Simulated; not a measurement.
# LuRu3B2 (LuB2Ru3-type): how the settings move a single-point run

Question: which choices in the input matter for LuRu3B2 (LuB2Ru3-type)?

Program: an electronic-structure code. Level of theory: reference: DFT PBE, scalar-relativistic, plane waves, PAW. These are calculated values, not measurements.

## Step 1: The starting structure

Symmetry: P6/mmm, No. 191, hexagonal system. Conventional cell: a = 5.439 Å, b = 5.439 Å, c = 3.016 Å, α = 90.00°, β = 90.00°, γ = 120.00°. Around Lu (site symmetry 6/mmm) lie 2 Lu at 3.02 Å and 12 Ru at 3.11 Å and 6 B at 3.14 Å. Around B (site symmetry -6m2) lie 6 Ru at 2.18 Å and 3 Lu at 3.14 Å. Ru (site symmetry mmm) is surrounded by 4 B at 2.18 Å.

Structure file:

```cif
data_structure
_symmetry_space_group_name_H-M 'P6/mmm'
_symmetry_Int_Tables_number 191
_cell_length_a 5.4390
_cell_length_b 5.4390
_cell_length_c 3.0160
_cell_angle_alpha 90.000
_cell_angle_beta 90.000
_cell_angle_gamma 120.000
_cell_volume 77.27
loop_
_atom_site_label
_atom_site_type_symbol
_atom_site_symmetry_multiplicity
_atom_site_Wyckoff_symbol
_atom_site_fract_x
_atom_site_fract_y
_atom_site_fract_z
_atom_site_occupancy
Lu1 Lu 1 a 0.00000 0.00000 0.00000 1
B1 B 2 c 0.33333 0.66667 0.00000 1
Ru1 Ru 3 g 0.50000 0.00000 0.50000 1
```

## Step 2: The reference run

Contents of input.yaml:

```yaml
crystal:
  lattice:
    - [5.4389979525, 0.0, 0.0]
    - [-2.7194989762, 4.7103103981, 0.0]
    - [0.0, 0.0, 3.015999386]
  atoms:
    - { symbol: Lu, position: [0.0, 0.0, 0.0] }
    - { symbol: B, position: [0.3333333333, 0.6666666667, 0.0] }
    - { symbol: B, position: [0.6666666667, 0.3333333333, 0.0] }
    - { symbol: Ru, position: [0.5, 0.0, 0.5] }
    - { symbol: Ru, position: [0.5, 0.5, 0.5] }
    - { symbol: Ru, position: [0.0, 0.5, 0.5] }
basis:
  ecutwfc: 420
  ecutrho_ratio: 4
kpoints:
  mp_grid: { grid: [6, 6, 8] }
hamiltonian:
  xc: pbe
scf:
  occupations: { method: gaussian, width: 0.05 }
output:
  forces: true
  stress: true
  eigenvalues: true
```

Started as:

```sh
dft run input.yaml --threads 8 --pin off --max-ram 12288MiB --backend cpu --events-out ev --progress --plain --runs-dir out
```

The main lines of its log:

```text
[...]
Basis set: ecut = 420 eV, 1517 PW (Γ), exchange–correlation on 80×80×48 points (8 copies of the dense FFT grid, shifted against one another)
[...]
k-points: 35 of 288
[...]
SCF iter   1: F=—  HF=-32683.048001 eV  |F-HF|=—  |Δ(HF+E_count)|=         —  Δρ=3.13e-3  dr2=3.34e-3  ethr=1.77e-3  ⟨swp⟩=5.9  Hψ=6885  notcnv=0  defer=5
preconditioner: auto → Kerker (q_TF=auto, 2.738 Å⁻¹)  [metal: Δε(μ)=0.007 eV  Ē_g=9.291 eV  σ=0.050 eV  W_gap=0.08  n_scr=32 (ndim 8)  ℏωp=30.8 eV  f_vac=0.000  D(μ)=4.42/eV (n_scr^D=44)]
SCF iter   2: F=—  HF=-32683.041062 eV  |F-HF|=—  |Δ(HF+E_count)|=   6.94e-3  Δρ=1.75e-3  dr2=1.34e-3  ethr=4.23e-6  ⟨swp⟩=3.1  Hψ=4830  notcnv=0  defer=45
[...]
SCF iter   6: F=—  HF=-32683.040858 eV  |F-HF|=—  |Δ(HF+E_count)|=   1.00e-6  Δρ=4.44e-5  dr2=5.77e-7  ethr=1.78e-8  ⟨swp⟩=2.1  Hψ=2614  notcnv=0  defer=45
SCF iter   7: F=-32683.040858 eV  HF=-32683.040858 eV  |F-HF|=4.57e-9  |Δ(HF+E_count)|=   3.68e-8  Δρ=5.66e-6  dr2=1.48e-8  ethr=1.27e-10  ⟨swp⟩=10.4  Hψ=11975  notcnv=0
[...]
SCF converged after 7 iterations
Free energy (F): -32683.040858 eV
[...]
E sigma→0 (E₀):  -32683.038109 eV
[...]
Fermi energy:    19.131503 eV
[...]
  P = ⅓ Tr σ = 3.0145 GPa (30.145 kbar)
[...]
```

Wall time 1.3 s (8 threads of Arm Neoverse V2, shared host); peak memory 0.55 GiB.

## Step 3: Changing settings: dispersion d3bj, occupations.method fermi_dirac, occupations.width 0.15

Contents of input.yaml:

```yaml
crystal:
  lattice:
    - [5.446531626037, 0.0, 0.0]
    - [-2.723265813018, 4.716834750663, 0.0]
    - [0.0, 0.0, 3.007661661482]
  atoms:
    - { symbol: Lu, position: [-1.009659081547e-35, 6.699238506276e-37, 0.0] }
    - { symbol: B, position: [0.3333333333333, 0.6666666666667, 0.0] }
    - { symbol: B, position: [0.6666666666667, 0.3333333333333, 0.0] }
    - { symbol: Ru, position: [0.5, 7.484513483502e-36, 0.5] }
    - { symbol: Ru, position: [0.5, 0.5, 0.5] }
    - { symbol: Ru, position: [5.551115123126e-17, 0.5, 0.5] }
basis:
  ecutwfc: 420
  ecutrho_ratio: 4
kpoints:
  mp_grid: { grid: [6, 6, 8] }
hamiltonian:
  xc: pbe
  dispersion: d3bj
scf:
  occupations: { method: fermi_dirac, width: 0.15 }
output:
  forces: true
  stress: true
  write_density: true
  write_potential: true
  elf: true
  volumetric_format: npy
```

Started as:

```sh
dft run input.yaml --threads 8 --pin off --max-ram 12288MiB --backend cpu --events-out ev --progress --plain --runs-dir out
```

The log of the run:

```text
Warning: RAYON_NUM_THREADS=8 ignored (pool sized by the plan → 8); use --threads N
band count auto-derived: 49 (N_el = 79.0; filled up to band 40; 48 by the electrons, moments and atoms)
Engine: dft, aarch64-unknown-linux-gnu
Pseudopotentials: kind: paw
Pseudopotential: Lu, paw, valence charge 25, recommended cutoff 420 eV (normal), Lu.paw
Pseudopotential: B, paw, valence charge 3, recommended cutoff 420 eV (normal), B.paw
Pseudopotential: Ru, paw, valence charge 16, recommended cutoff 420 eV (normal), Ru.paw
Functional definition: PBE
  parameter kappa = 0.804
  parameter beta = 0.06672455060314922
  exchange = pbe_x(kappa = kappa, mu = beta*pi^2/3)
  correlation = pbe_c(beta = beta)
Crystal: 6 atoms, lattice volume = 77.268 Å³
Basis set: ecut = 420 eV, 1517 PW (Γ), exchange–correlation on 80×80×48 points (8 copies of the dense FFT grid, shifted against one another)
Bands: 49, of which v1, the nominal top of the filled ones, is band 40 counted from 1 (39 counted from 0)
Symmetry: 24 space group operations
Space group: P6/mmm (ITA 191), of the structure as read, at distance tolerance 4.3e-5 Å
k-points: 35 of 288
Non-local potential: Lu, projectors of the file, l = 0: 3, l = 1: 2, l = 2: 2, l = 3: 3
Non-local potential: B, projectors of the file, l = 0: 2, l = 1: 2, l = 2: 1
Non-local potential: Ru, projectors of the file, l = 0: 3, l = 1: 2, l = 2: 2, l = 3: 1
PAW form: soft (Blöchl's): semilocal exchange-correlation on the pseudo side does not see the compensation charge
PAW one-centre angular grid: Lu, 590 points (default); XC on 64 Gauss nodes
PAW one-centre angular grid: B, 110 points (default); XC on 64 Gauss nodes
PAW one-centre angular grid: Ru, 590 points (default); XC on 64 Gauss nodes
Initial density: superposition of atomic densities (neutral atoms: chi_scale 0, normalization atom), corrected by the library's trained network
Initial wavefunctions: pseudopotential atomic-orbital guess
Functional: x = pbe(κ = 0.804, μ = 0.2195149727645171), c = pbe(β = 0.06672455060314922)
SCF iter   1: F=—  HF=-32685.892167 eV  |F-HF|=—  |Δ(HF+E_count)|=         —  Δρ=2.98e-3  dr2=2.89e-3  ethr=1.77e-3  ⟨swp⟩=6.5  Hψ=7150  notcnv=0
preconditioner: auto → Kerker (q_TF=auto, 2.738 Å⁻¹)  [metal: Δε(μ)=0.039 eV  Ē_g=9.629 eV  σ=0.150 eV  W_gap=0.07  n_scr=32 (ndim 8)  ℏωp=30.8 eV  f_vac=0.000  D(μ)=4.03/eV (n_scr^D=32)]
SCF iter   2: F=—  HF=-32685.886153 eV  |F-HF|=—  |Δ(HF+E_count)|=   6.01e-3  Δρ=1.62e-3  dr2=1.08e-3  ethr=3.66e-6  ⟨swp⟩=3.3  Hψ=4776  notcnv=0
SCF iter   3: F=—  HF=-32685.886138 eV  |F-HF|=—  |Δ(HF+E_count)|=   1.57e-5  Δρ=7.43e-4  dr2=3.60e-4  ethr=1.37e-6  ⟨swp⟩=3.2  Hψ=3280  notcnv=0
SCF iter   4: F=—  HF=-32685.885943 eV  |F-HF|=—  |Δ(HF+E_count)|=   1.95e-4  Δρ=2.65e-4  dr2=3.29e-5  ethr=4.56e-7  ⟨swp⟩=3.0  Hψ=3451  notcnv=0
SCF iter   5: F=—  HF=-32685.885941 eV  |F-HF|=—  |Δ(HF+E_count)|=   1.81e-6  Δρ=1.55e-4  dr2=9.85e-6  ethr=4.16e-8  ⟨swp⟩=2.0  Hψ=2843  notcnv=0
SCF iter   6: F=—  HF=-32685.885941 eV  |F-HF|=—  |Δ(HF+E_count)|=   4.39e-9  Δρ=3.13e-5  dr2=4.43e-7  ethr=1.25e-8  ⟨swp⟩=2.1  Hψ=2841  notcnv=0
SCF iter   7: F=-32685.885941 eV  HF=-32685.885941 eV  |F-HF|=6.97e-9  |Δ(HF+E_count)|=   4.97e-8  Δρ=5.93e-6  dr2=1.99e-8  ethr=1.27e-10  ⟨swp⟩=14.3  Hψ=19305  notcnv=0
SCF 1 converged in 7 iterations: F = -32685.885941 eV  dr2 = 1.99e-8
SCF converged after 7 iterations
Free energy (F): -32685.885941 eV
Harris-Foulkes:  -32685.885941 eV  (|F-HF|=6.97e-9)
Internal energy: -32685.588398 eV  (E = F + TS)
E sigma→0 (E₀):  -32685.737169 eV
Entropy (-TS):   -0.297543 eV (-49.590 meV/atom)
Fermi energy:    19.148874 eV
--- Per-component energies (eV) ---
  E_band       = -125.272325
  E_kinetic    = 2062.842720
  E_local      = -10541.849696  (includes V_loc(G=0)·N_el)
  E_nonlocal   = 1629.989025
  E_hartree    = 4049.237058
  E_xc         = -856.977786
  E_vxc        = -1056.168796  (∫ρ·V_xc dr)
  E_paw        = -17914.147663  (= ΣΔE_a)
  E_vpaw       = -318.552186  (= ΣTr[D̂ρ^β])
  E_aug_tail   = -0.000515  (compensation charges beyond the density's cutoff)
  E_ewald      = -11111.988960
  E_disp       = -2.692581  (pairwise vdW)
  E_smearing   = -0.297543  (= −TS)
  E_closure    = -0.000000  (closes the sum)
  Σ components = -32685.885941   (vs F -32685.885941, Δ=0.00e0)
--- Forces (eV/Å), atoms counted from 1 ---
  atom   1  Lu     0.00000000     0.00000000     0.00000000
  atom   2  B     -0.00000000     0.00000000    -0.00000000
  atom   3  B      0.00000000    -0.00000000     0.00000000
  atom   4  Ru     0.00000000     0.00000000     0.00000000
  atom   5  Ru    -0.00000000    -0.00000000     0.00000000
  atom   6  Ru    -0.00000000     0.00000000     0.00000000
  max |Σ_I F_I| component: 9.25e-18 eV/Å
--- Stress (GPa, compression-positive) ---
       -2.190892       0.000000      -0.000000
        0.000000      -2.190892      -0.000000
       -0.000000      -0.000000      -2.482217
  P = ⅓ Tr σ = -2.2880 GPa (-22.880 kbar)
--- Band table (eV; the first three rows and the last of 35) ---
  k-point 0: bands = ["-53.2612", "-53.1833", "-53.1833", "-36.4297", "-23.8695", "-23.3690", "-23.3690", "-23.2318", "-23.1465", "-23.1465", "-22.9956", "-22.9956", "-22.8577", "-7.0934", "-7.0934", "-6.8236", "8.7846", "13.2489", "13.2489", "13.4891", "13.7576", "14.0824", "14.6733", "14.7339", "14.7339", "14.8330", "14.8583", "14.8583", "14.8817", "14.9359", "15.6835", "15.6835", "17.5479", "17.5479", "18.3929", "18.3929", "18.4068", "18.4068", "19.2854", "19.2854", "19.5955", "20.4349", "21.1910", "21.2004", "22.6757", "22.6757", "25.0718", "25.0718", "25.9954"]
  k-point 1: bands = ["-53.2590", "-53.1812", "-53.1812", "-36.4211", "-23.8657", "-23.3653", "-23.3653", "-23.2625", "-23.1750", "-23.1750", "-22.9930", "-22.9930", "-22.8555", "-7.0788", "-7.0788", "-6.9693", "9.0647", "12.4278", "13.5741", "13.5741", "13.8726", "14.7441", "14.7441", "14.7993", "14.8221", "14.8479", "14.8479", "14.8648", "14.8791", "15.2950", "15.8552", "15.8552", "16.4256", "16.4256", "18.4922", "18.4922", "18.8618", "18.8618", "19.3978", "19.5572", "19.5572", "20.6850", "21.2095", "21.2712", "22.5242", "22.5242", "24.2843", "24.2843", "26.0802"]
  k-point 2: bands = ["-53.2537", "-53.1761", "-53.1761", "-36.4001", "-23.8563", "-23.3565", "-23.3565", "-23.3360", "-23.2434", "-23.2434", "-22.9867", "-22.9867", "-22.8502", "-7.3073", "-7.0432", "-7.0432", "9.8367", "11.3661", "13.8503", "14.3764", "14.3764", "14.7490", "14.7546", "14.7546", "14.8721", "14.8735", "14.8735", "14.8995", "15.2543", "15.2543", "15.3034", "16.3527", "16.3527", "16.5203", "18.3720", "18.3720", "18.7100", "18.7100", "18.9629", "19.8367", "19.8367", "20.4253", "21.2317", "22.0217", "22.0217", "22.7224", "24.6488", "24.6488", "25.2744"]
  k-point 34: bands = ["-53.2077", "-53.2077", "-53.1689", "-36.3702", "-23.5577", "-23.5577", "-23.3897", "-23.3897", "-23.3390", "-23.2414", "-23.0850", "-22.9524", "-22.9524", "-7.7463", "-6.9865", "-6.9865", "11.3865", "11.3865", "13.8097", "13.8097", "14.1802", "14.7024", "14.8028", "14.8028", "14.8186", "14.8186", "14.8366", "14.8816", "15.5753", "15.6518", "15.6518", "16.0655", "16.0655", "16.4027", "18.3092", "18.5814", "18.5814", "18.6027", "18.6027", "19.9141", "20.3970", "20.3970", "20.4598", "21.9270", "23.7947", "23.7947", "24.4585", "24.4585", "25.5473"]
```

Wall time 1.7 s (8 threads of Arm Neoverse V2, shared host); peak memory 0.56 GiB.

The energy moves by -449.8 meV/atom, nearly all of it the dispersion term itself (-448.8 meV/atom); that offset belongs to the model and is no gain or loss of stability; the pressure goes from 3.0 to -2.3 GPa.

[end of part 1 of 2]
